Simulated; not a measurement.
**ZnPt: response to strain**

Aim: deform ZnPt (equal xx and yy strain of +2 %) and compute stress, forces and field gradients with LAPW, PAW and all-electron datasets made for the crystal.

Computed with an electronic-structure code (DFT PBEsol, scalar-relativistic, unless a step's input says otherwise).

## Step 1: The system as given

The structure is tetragonal, space group P4/mmm (No. 123). Conventional cell: a = 2.864 Å, b = 2.864 Å, c = 3.510 Å, α = 90.00°, β = 90.00°, γ = 90.00°. Zn (site symmetry 4/mmm) has 8 Pt at 2.68 Å and 4 Zn at 2.86 Å as nearest neighbours. Around Pt (site symmetry 4/mmm) lie 8 Zn at 2.68 Å and 4 Pt at 2.86 Å.

Structure file:

```cif
data_structure
_symmetry_space_group_name_H-M 'P 1'
_symmetry_Int_Tables_number 1
_cell_length_a 2.8640
_cell_length_b 2.8640
_cell_length_c 3.5100
_cell_angle_alpha 90.000
_cell_angle_beta 90.000
_cell_angle_gamma 90.000
_cell_volume 28.79
loop_
_atom_site_label
_atom_site_type_symbol
_atom_site_fract_x
_atom_site_fract_y
_atom_site_fract_z
_atom_site_occupancy
Zn1 Zn 0.50000 0.50000 0.50000 1
Pt1 Pt 0.00000 0.00000 0.00000 1
```

Atoms are numbered in the order of the input: Zn1, Pt2.

## Step 2: After the deformation

Space group P4/mmm before, P4/mmm after.

## Step 3: LAPW, all electrons

The input, input.yaml:

```yaml
crystal:
  lattice:
    - [2.92128, 0.0, 0.0]
    - [0.0, 2.92128, 0.0]
    - [0.0, 0.0, 3.51]
  atoms:
    - { symbol: Zn, position: [0.5, 0.5, 0.5] }
    - { symbol: Pt, position: [0.0, 0.0, 0.0] }
kpoints:
  mp_grid: { grid: [11, 11, 9] }
  band_path:
    path:
      - [0.0, 0.0, 0.0]
      - [0.0, 0.5, 0.0]
      - [0.5, 0.5, 0.0]
      - [0.0, 0.0, 0.0]
      - [0.0, 0.0, 0.5]
      - [0.0, 0.5, 0.5]
      - [0.5, 0.5, 0.5]
      - [0.0, 0.0, 0.5]
      - [0.0, 0.5, 0.0]
    npoints: 5
scf:
  occupations: { method: fermi_dirac, width: 0.05 }
hamiltonian:
  xc: pbesol
  pseudopotentials: { kind: all_electron, lapw: { basis_error: 0.00025 } }
output:
  forces: true
  stress: true
  eigenvalues: true
```

Command:

```sh
$ dft run input.yaml --threads 1 --pin off --max-ram 3072MiB --backend cpu --events-out ev --progress --plain --runs-dir out
```

What it wrote:

```text
LAPW: plane waves up to 9.045 Å⁻¹, error target 2.5e-4 eV per atom; small_component_spin mean_spin; Zn in spheres of 1.325 Å, 20 of its electrons in bands, Dirac shells []; Pt in spheres of 1.385 Å, 42 of its electrons in bands, Dirac shells []
Engine: dft
Pseudopotentials: kind: all_electron
Pseudopotential: Zn, LAPW, valence charge 20, Koelling and Harmon's equation, gaussian nucleus
Pseudopotential: Pt, LAPW, valence charge 42, Koelling and Harmon's equation, gaussian nucleus
Functional definition: PBEsol
  exchange = pbesol_x
  correlation = pbesol_c
Crystal: 2 atoms, lattice volume = 29.954 Å³
Basis set: ecut = 311.7345296212609 eV, 363 PW (Γ), exchange–correlation at level 2
Bands: 38, of which v1, the nominal top of the filled ones, is band 31 counted from 1 (30 counted from 0)
Symmetry: 16 space group operations
Space group: P4/mmm (ITA 123), of the structure as read, at distance tolerance 3.1e-5 Å
k-points: 105 of 1089
Non-local potential: Zn, projectors of the file, none
Non-local potential: Pt, projectors of the file, none
Initial density: superposition of atomic densities (chi_scale 0.1, normalization cell, long waves kept (reshape's long-wave potential 0.00 eV rms))
Initial wavefunctions: plane waves of lowest kinetic energy (no species holds an atomic orbital)
Functional: x = pbesol(κ = 0.804, μ = 0.12345679012345678), c = pbesol(β = 0.046)
iter 1 solved again at ethr=1.91e-4 eV; its pass at ethr=1.00e-1 eV (dr2=1.19e-1 eV) is discarded
SCF iter   1: F=—  HF=-549654.528950 eV  |F-HF|=—  |Δ(HF+E_count)|=         —  Δρ=2.68e-2  dr2=1.19e-1  ethr=1.91e-4  ⟨swp⟩=3.0  Hψ=25409  notcnv=0
preconditioner: auto → Kerker (q_TF=auto, 3.080 Å⁻¹)  [metal: Δε(μ)=0.040 eV  Ē_g=14.163 eV  σ=0.050 eV  W_gap=0.19  n_scr=18 (ndim 8)  ℏωp=31.8 eV  f_vac=0.000  D(μ)=0.31/eV (n_scr^D=0)]
SCF iter   2: F=—  HF=-549654.237385 eV  |F-HF|=—  |Δ(HF+E_count)|=   2.92e-1  Δρ=1.35e-2  dr2=1.07e-1  ethr=1.91e-4  ⟨swp⟩=2.1  Hψ=12187  notcnv=0
SCF iter   3: F=—  HF=-549654.137925 eV  |F-HF|=—  |Δ(HF+E_count)|=   9.95e-2  Δρ=1.08e-2  dr2=4.78e-2  ethr=1.73e-4  ⟨swp⟩=2.0  Hψ=11693  notcnv=0
SCF iter   4: F=—  HF=-549654.124892 eV  |F-HF|=—  |Δ(HF+E_count)|=         —  Δρ=4.59e-3  dr2=8.06e-3  ethr=7.71e-5  ⟨swp⟩=2.0  Hψ=11517  notcnv=0
the basis was enlarged: its passes take 1.1 MiB over the memory plan, 1 of 1 planned eigensolver slots
SCF iter   5: F=—  HF=-549654.120280 eV  |F-HF|=—  |Δ(HF+E_count)|=   4.61e-3  Δρ=4.14e-3  dr2=9.95e-3  ethr=1.30e-5  ⟨swp⟩=2.0  Hψ=11452  notcnv=0
SCF iter   6: F=—  HF=-549654.119030 eV  |F-HF|=—  |Δ(HF+E_count)|=   1.25e-3  Δρ=1.64e-3  dr2=1.41e-3  ethr=1.30e-5  ⟨swp⟩=2.0  Hψ=11245  notcnv=0
iter 7 solved again at ethr=1.43e-7 eV; its pass at ethr=2.27e-6 eV (dr2=8.86e-5 eV) is discarded
SCF iter   7: F=—  HF=-549654.118474 eV  |F-HF|=—  |Δ(HF+E_count)|=   5.56e-4  Δρ=5.05e-4  dr2=8.85e-5  ethr=1.43e-7  ⟨swp⟩=2.0  Hψ=19549  notcnv=0
SCF iter   8: F=—  HF=-549654.118466 eV  |F-HF|=—  |Δ(HF+E_count)|=   7.66e-6  Δρ=2.01e-4  dr2=1.36e-5  ethr=1.43e-7  ⟨swp⟩=2.0  Hψ=11452  notcnv=0
SCF iter   9: F=—  HF=-549654.118465 eV  |F-HF|=—  |Δ(HF+E_count)|=   1.91e-6  Δρ=7.64e-5  dr2=2.26e-6  ethr=2.19e-8  ⟨swp⟩=2.0  Hψ=11452  notcnv=0
SCF iter  10: F=—  HF=-549654.118464 eV  |F-HF|=—  |Δ(HF+E_count)|=   7.52e-8  Δρ=2.55e-5  dr2=2.27e-7  ethr=3.65e-9  ⟨swp⟩=2.0  Hψ=11452  notcnv=0
SCF iter  11: F=-549654.118464 eV  HF=-549654.118464 eV  |F-HF|=2.33e-10  |Δ(HF+E_count)|=   1.44e-8  Δρ=6.79e-6  dr2=1.21e-8  ethr=3.67e-10  ⟨swp⟩=2.0  Hψ=11452  notcnv=0
SCF 1 converged in 11 iterations: F = -549654.118464 eV  dr2 = 1.21e-8
NSCF: frozen V_eff on 41 k-points
SCF converged after 11 iterations
Free energy (F): -549654.118464 eV
Harris-Foulkes:  -549654.118464 eV  (|F-HF|=2.33e-10)
Internal energy: -549654.113431 eV  (E = F + TS)
E sigma→0 (E₀):  -549654.115948 eV
Entropy (-TS):   -0.005033 eV (-2.516 meV/atom)
Fermi energy:    20.973542 eV
--- Per-component energies (eV) ---
  E_band       = -4006.207584
  E_kinetic    = 618399.890499
  E_xc         = -11465.044303
  E_electrostatic = -1156588.959628  (all electrons and nuclei)
  E_smearing   = -0.005033  (= −TS)
  E_closure    = 0.000000  (closes the sum)
  E_atoms      = -549644.513884  (free atoms, spherical and without spin; not in F)
  Σ components = -549654.118464   (vs F -549654.118464, Δ=0.00e0)
  Basis errors (estimates in eV, not in F): energy 6.3e-5 per atom: plane waves 5.3e-5 (2.7e-5 summed), levels above the bands 1.5e-139, relativity 7.7e-9, radial functions 9.7e-6, core shells 1.1e-7; eigenvalues (radial functions only) 7.4e-7; not estimated: angular momenta, meshes, grids; target (lapw.basis_error) 2.5e-4; muffin-tin radii Zn 1.325 Å, Pt 1.385 Å
--- Forces (eV/Å), atoms counted from 1 ---
  atom   1  Zn    -0.00000000    -0.00000000     0.00000000
  atom   2  Pt     0.00000000     0.00000000     0.00000000
  max |Σ_I F_I| component: 5.92e-31 eV/Å
--- Stress (GPa, compression-positive) ---
      -12.533549       0.000000       0.000000
        0.000000     -12.533549       0.000000
        0.000000       0.000000     -11.061522
  P = ⅓ Tr σ = -12.0429 GPa (-120.429 kbar)
--- Band table (eV; the first three rows and the last of 105) ---
  k-point 0: bands = ["-281.7279", "-281.7239", "-281.7204", "-281.7204", "-281.6780", "-104.3811", "-77.1196", "-58.7113", "-58.7113", "-58.6874", "-45.6790", "-45.6732", "-45.6732", "-45.6677", "-45.6436", "-45.6413", "-45.6413", "-31.2996", "-31.2489", "-31.2489", "11.0098", "13.5818", "13.6097", "14.2807", "14.2807", "14.4743", "16.7393", "17.2750", "19.5785", "19.5785", "20.0729", "23.7787", "29.0110", "29.0110", "29.7971", "35.6581", "35.8673", "38.2918"]
  k-point 1: bands = ["-281.7279", "-281.7239", "-281.7204", "-281.7204", "-281.6780", "-104.3811", "-77.1196", "-58.7113", "-58.7113", "-58.6874", "-45.6790", "-45.6732", "-45.6732", "-45.6677", "-45.6436", "-45.6413", "-45.6413", "-31.3015", "-31.2488", "-31.2488", "11.1894", "13.6225", "13.6390", "14.2902", "14.2902", "14.4797", "16.7079", "17.2217", "19.4629", "19.4629", "20.0648", "22.8609", "29.3574", "29.3574", "31.0207", "35.0920", "35.7845", "39.0061"]
  k-point 2: bands = ["-281.7279", "-281.7239", "-281.7204", "-281.7204", "-281.6780", "-104.3811", "-77.1195", "-58.7113", "-58.7113", "-58.6875", "-45.6790", "-45.6732", "-45.6732", "-45.6677", "-45.6436", "-45.6413", "-45.6413", "-31.3062", "-31.2485", "-31.2485", "11.7142", "13.7160", "13.7266", "14.3154", "14.3154", "14.4935", "16.6253", "16.9992", "19.1873", "19.1873", "20.0445", "21.2452", "30.3225", "30.3225", "33.5802", "34.1976", "35.5236", "39.2692"]
  k-point 104: bands = ["-281.7279", "-281.7239", "-281.7204", "-281.7204", "-281.6780", "-104.3805", "-77.1094", "-58.7165", "-58.7165", "-58.6868", "-45.6783", "-45.6742", "-45.6742", "-45.6674", "-45.6437", "-45.6411", "-45.6411", "-31.3734", "-31.3733", "-31.2890", "13.8603", "14.0021", "14.0164", "14.5277", "14.6924", "15.8198", "16.1995", "16.3344", "19.7894", "20.8941", "23.6908", "24.6275", "25.9297", "26.1534", "27.9389", "28.3392", "29.1692", "30.7920"]
```

Run time: 56 s. Hardware: 1 thread of Intel Xeon Platinum 8259CL at 2.50GHz (Skylake/Cascade Lake), shared host; peak memory 0.64 GiB.

In short: pressure -12.04 GPa; no gap.

## Step 4: Frozen-core PAW

The input, input.yaml:

```yaml
crystal:
  lattice:
    - [2.92128, 0.0, 0.0]
    - [0.0, 2.92128, 0.0]
    - [0.0, 0.0, 3.51]
  atoms:
    - { symbol: Zn, position: [0.5, 0.5, 0.5] }
    - { symbol: Pt, position: [0.0, 0.0, 0.0] }
kpoints:
  mp_grid: { grid: [11, 11, 9] }
scf:
  occupations: { method: fermi_dirac, width: 0.05 }
hamiltonian:
  xc: pbesol
  pseudopotentials: { kind: paw }
output:
  forces: true
  stress: true
  eigenvalues: true
  efg: { contact_densities: true }
  write_density: true
  write_potential: true
  elf: true
  volumetric_format: npy
```

Command:

```sh
$ dft run input.yaml --threads 1 --pin off --max-ram 3072MiB --backend cpu --events-out ev --progress --plain --runs-dir out
```

What it wrote:

```text
Pt: output.efg is read without spin–orbit coupling, which moves field gradients at and beside such atoms by some per cent and up to a factor of two; PAW files take it under magnetization.noncollinear and magnetization.spin_orbit
[... 1 set-up line as earlier in the session ...]
Pseudopotentials: kind: paw
Pseudopotential: Zn, paw, valence charge 12, recommended cutoff 420 eV (normal)
Pseudopotential: Pt, paw, valence charge 18, recommended cutoff 420 eV (normal)
[... 3 set-up lines as earlier in the session ...]
Crystal: 2 atoms, lattice volume = 29.954 Å³
Basis set: ecut = 420 eV, 575 PW (Γ), exchange–correlation on 40×40×48 points (8 copies of the dense FFT grid, shifted against one another)
Bands: 19, of which v1, the nominal top of the filled ones, is band 15 counted from 1 (14 counted from 0)
[... 2 set-up lines as earlier in the session ...]
k-points: 105 of 1089
Non-local potential: Zn, projectors of the file, l = 0: 2, l = 1: 2, l = 2: 3, l = 3: 1
Non-local potential: Pt, projectors of the file, l = 0: 3, l = 1: 2, l = 2: 2, l = 3: 1
PAW form: soft (Blöchl's): semilocal exchange-correlation on the pseudo side does not see the compensation charge
PAW frozen core: Zn, regenerated for the run's functional, and the local potential with it (the file was generated under x = pbe(κ = 0.804, μ = 0.2195149727645171), c = pbe(β = 0.06672455060314922))
PAW frozen core: Pt, regenerated for the run's functional, and the local potential with it (the file was generated under x = pbe(κ = 0.804, μ = 0.2195149727645171), c = pbe(β = 0.06672455060314922))
PAW one-centre angular grid: Zn, 590 points (default); XC on 64 Gauss nodes
PAW one-centre angular grid: Pt, 590 points (default); XC on 64 Gauss nodes
Initial density: superposition of atomic densities (neutral atoms: chi_scale 0, normalization atom), corrected by the library's trained network
Initial wavefunctions: pseudopotential atomic-orbital guess
[... 1 set-up line as earlier in the session ...]
SCF iter   1: F=—  HF=-15665.788311 eV  |F-HF|=—  |Δ(HF+E_count)|=         —  Δρ=9.53e-3  dr2=2.87e-2  ethr=1.77e-3  ⟨swp⟩=5.4  Hψ=8638  notcnv=0
preconditioner: auto → none  [metal: Δε(μ)=0.122 eV  Ē_g=11.294 eV  σ=0.050 eV  W_gap=0.44  n_scr=6 (ndim 8)  ℏωp=31.8 eV  f_vac=0.000  D(μ)=0.64/eV (n_scr^D=2)  sad-step TF]
SCF iter   2: F=—  HF=-15665.785147 eV  |F-HF|=—  |Δ(HF+E_count)|=   3.16e-3  Δρ=5.45e-3  dr2=1.28e-2  ethr=9.57e-5  ⟨swp⟩=1.8  Hψ=3004  notcnv=0
SCF iter   3: F=—  HF=-15665.783089 eV  |F-HF|=—  |Δ(HF+E_count)|=   2.06e-3  Δρ=2.89e-3  dr2=1.49e-3  ethr=4.27e-5  ⟨swp⟩=2.6  Hψ=3346  notcnv=0
SCF iter   4: F=—  HF=-15665.782323 eV  |F-HF|=—  |Δ(HF+E_count)|=   7.66e-4  Δρ=4.52e-4  dr2=2.84e-5  ethr=4.95e-6  ⟨swp⟩=2.0  Hψ=3180  notcnv=0  defer=2
SCF iter   5: F=—  HF=-15665.782309 eV  |F-HF|=—  |Δ(HF+E_count)|=   1.49e-5  Δρ=6.69e-5  dr2=7.01e-7  ethr=9.47e-8  ⟨swp⟩=2.3  Hψ=3254  notcnv=0  defer=3
SCF iter   6: F=-15665.782309 eV  HF=-15665.782309 eV  |F-HF|=6.74e-9  |Δ(HF+E_count)|=   9.05e-8  Δρ=8.88e-6  dr2=1.15e-8  ethr=3.33e-10  ⟨swp⟩=8.6  Hψ=13533  notcnv=0
SCF 1 converged in 6 iterations: F = -15665.782309 eV  dr2 = 1.15e-8
SCF converged after 6 iterations
Free energy (F): -15665.782309 eV
Harris-Foulkes:  -15665.782309 eV  (|F-HF|=6.74e-9)
Internal energy: -15665.777271 eV  (E = F + TS)
E sigma→0 (E₀):  -15665.779790 eV
Entropy (-TS):   -0.005038 eV (-2.519 meV/atom)
Fermi energy:    16.766897 eV
--- Per-component energies (eV) ---
  E_band       = -115.147240
  E_kinetic    = 768.798555
  E_local      = -3084.050682  (includes V_loc(G=0)·N_el)
  E_nonlocal   = 817.205352
  E_hartree    = 1211.956817
  E_xc         = -396.101362
  E_vxc        = -355.036790  (∫ρ·V_xc dr)
  E_paw        = -11106.502976  (= ΣΔE_a)
  E_vpaw       = -685.972112  (= ΣTr[D̂ρ^β])
  E_aug_tail   = -0.000205  (compensation charges beyond the density's cutoff)
  E_ewald      = -3878.167106
  E_core_change = 1.084336  (= ΣΔE_core)
  E_smearing   = -0.005038  (= −TS)
  E_closure    = 0.000000  (closes the sum)
  Σ components = -15665.782309   (vs F -15665.782309, Δ=0.00e0)
--- Forces (eV/Å), atoms counted from 1 ---
  atom   1  Zn     0.00000000     0.00000000     0.00000000
  atom   2  Pt    -0.00000000     0.00000000     0.00000000
  max |Σ_I F_I| component: 8.87e-30 eV/Å
--- Stress (GPa, compression-positive) ---
      -12.546559       0.000000       0.000000
        0.000000     -12.546559       0.000000
        0.000000       0.000000     -11.103099
  P = ⅓ Tr σ = -12.0654 GPa (-120.654 kbar)
--- PAW observables at the nuclei: V_zz in 10²¹ V/m², potentials from the cell's mean, atoms counted from 1 ---
  atom   1  Zn V_zz =    -1.989957   η = 0.0000   by run symmetry: allowed
            electrostatic potential = -3954.315370 V   contact ρ = 166269.103440 e/Å³
  atom   2  Pt V_zz =   +14.113213   η = 0.0000   by run symmetry: allowed
            electrostatic potential = -16121.708916 V   contact ρ = 12069294.638390 e/Å³
--- Band table (eV; the first three rows and the last of 105) ---
  k-point 0: bands = ["-81.3342", "-35.5150", "-35.4634", "-35.4634", "6.8037", "9.3736", "9.3988", "10.0699", "10.0699", "10.2615", "12.5318", "13.0679", "15.3707", "15.3707", "15.8658", "19.5733", "24.8046", "24.8046", "25.5895"]
  k-point 1: bands = ["-81.3341", "-35.5168", "-35.4633", "-35.4633", "6.9833", "9.4142", "9.4279", "10.0794", "10.0794", "10.2668", "12.5004", "13.0146", "15.2550", "15.2550", "15.8577", "18.6550", "25.1510", "25.1510", "26.8131"]
  k-point 2: bands = ["-81.3341", "-35.5216", "-35.4630", "-35.4630", "7.5080", "9.5048", "9.5181", "10.1046", "10.1046", "10.2806", "12.4179", "12.7921", "14.9793", "14.9793", "15.8373", "17.0385", "26.1160", "26.1160", "29.3725"]
  k-point 104: bands = ["-81.3239", "-35.5877", "-35.5876", "-35.5042", "9.6484", "9.7917", "9.8061", "10.3181", "10.4797", "11.6134", "11.9919", "12.1266", "15.5813", "16.6861", "19.4861", "20.4238", "21.7260", "21.9494", "23.7306"]
```

Run time: 7.5 s. Hardware: 1 thread of Intel Xeon Platinum 8259CL at 2.50GHz (Skylake/Cascade Lake), shared host; peak memory 0.45 GiB.

In short: pressure -12.07 GPa; no gap; Vzz Zn1 -1.99 (η = 0.00), Pt2 14.11 (η = 0.00) (10²¹ V/m²).

Density in a lattice plane of the grid's cell (edges 2.92 and 3.51 Å, at 0.000 of the third edge), which holds Pt.

Ten even steps from ' ' (0.13 e/Å³) to '@' (11.96 e/Å³):
```
@@%%##**--::..              ..::--**##%%
####**==--..                  ..--==**##
++====--....                  ....--====
::::::..                          ..::::
....                                  ..
                                        
                                        
                                        
                                        
                                        
                                        
                                        
                                        
                                        
....                                  ..
::::::..                          ..::::
++====--....                  ....--====
####**==--..                  ..--==**##
@@%%##**--::..              ..::--**##%%
@@@@%%**==::..              ..::==**%%@@
```
Columns run along the first of these edges and rows up along the second, over one cell in 20 and 20 even steps from the bottom left corner. Atoms in the plane (fractional): Pt at (0.00, 0.00).

ELF in the same plane.

Ten even steps from '0' (0.17) to '9' (0.67):
```
99998632122212368999
99987532122212357899
99876421122211246789
77654321222221234567
55433222222222223345
33222222111112222223
11111111111111111111
11111111111111111111
00000000000000000000
00000000000000000000
00000000000000000000
11111111111111111111
11111111111111111111
33222222111112222223
55433222222222223345
77654321222221234567
99876421122211246789
99987532122212357899
99998632122212368999
99998642122212468999
```
Columns run along the first of these edges and rows up along the second, over one cell in 20 and 20 even steps from the bottom left corner. Atoms in the plane (fractional): Pt at (0.00, 0.00).

Both are smooth fields of the valence electrons: close to the nuclei they are not physical.

(Part 1 of 2 ends here.)
